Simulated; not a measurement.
Program: an electronic-structure code.

The input (input.yaml):

```yaml
accuracy: low
crystal:
  lattice:
    - [-4.118, -4.118, 0.0]
    - [4.118, -4.118, 0.0]
    - [0.0, 0.0, 5.298]
  atoms:
    - { symbol: Si, position: [0.48096992, 0.48859138, -0.00803243] }
    - { symbol: Si, position: [-0.00305309, 0.51028551, 0.24203603] }
    - { symbol: O, position: [0.19110085, 0.49371585, 0.00788613] }
    - { symbol: O, position: [-0.03952195, 0.19183667, 0.24655419] }
    - { symbol: O, position: [0.81471311, 0.51012217, 0.0005911] }
    - { symbol: O, position: [-0.00777915, 0.81229128, 0.23376155] }
    - { symbol: Si, position: [0.49989742, 0.49869396, 0.50312502] }
    - { symbol: Si, position: [-0.01099954, 0.48459028, 0.7472482] }
    - { symbol: O, position: [0.20535662, 0.49522374, 0.48852974] }
    - { symbol: O, position: [0.00764855, 0.18065193, 0.75870807] }
    - { symbol: O, position: [0.80205272, 0.49993187, 0.49141917] }
    - { symbol: O, position: [0.01407534, 0.80873777, 0.74097835] }
    - { symbol: Si, position: [-0.00996207, -0.00261376, -0.00712294] }
    - { symbol: Si, position: [0.48222737, -0.01234467, 0.2582836] }
    - { symbol: O, position: [0.69451738, -0.05162881, -0.00684312] }
    - { symbol: O, position: [0.50679031, 0.68843099, 0.25387239] }
    - { symbol: O, position: [0.31154698, -0.01467967, 0.00825014] }
    - { symbol: O, position: [0.54303532, 0.29737889, 0.24059145] }
    - { symbol: Si, position: [-0.00297044, -0.00852465, 0.50429418] }
    - { symbol: Si, position: [0.49107213, -0.02379324, 0.75033263] }
    - { symbol: O, position: [0.67966152, -0.01089426, 0.49534128] }
    - { symbol: O, position: [0.49264242, 0.68545933, 0.72625117] }
    - { symbol: O, position: [0.28338607, 0.01669926, 0.46846841] }
    - { symbol: O, position: [0.49836787, 0.28756447, 0.72892012] }
    - { symbol: H, position: [0.74905436, 0.25229157, 0.24249379] }
total_charge: 1
basis:
  ecutwfc: 420.0
kpoints:
  mp_grid: { grid: [2, 2, 2] }
hamiltonian:
  xc: pbe
  pseudopotentials: { kind: paw, paw: { folder: soft_1 } }
scf:
  occupations: { method: fermi_dirac, width: 0.02 }
  lower_state_search: "off"
  max_iter: 53
md:
  timestep: 0.75
  n_steps: 25
  ensemble: nve
  temperature: 2100.0
  initial_velocities: maxwell_boltzmann
  seed: 379134
  temperature_schedule: [{ n_steps: 10, end_temperature: 100.0 }]
```

Command:

```bash
$ dft run input.yaml --threads 1 --pin off --max-ram 3072MiB --backend cpu --events-out ev --progress --plain --runs-dir out
```

Q: Does this input run?

A: The program refused the input.

```
Error: invalid value for `md.temperature_schedule`: only applies to ensemble: nvt_langevin, nvt_nose_hoover or npt_langevin, whose set-point it moves — drop it or switch ensemble
```

Run time: the PBE dynamics run behind this (25 atoms in its input) lasted 0.17 s of wall time on one thread of AMD EPYC 7R43 (Zen 3), with a peak memory of 0.12 GiB. The host was shared, and the program was a development build.
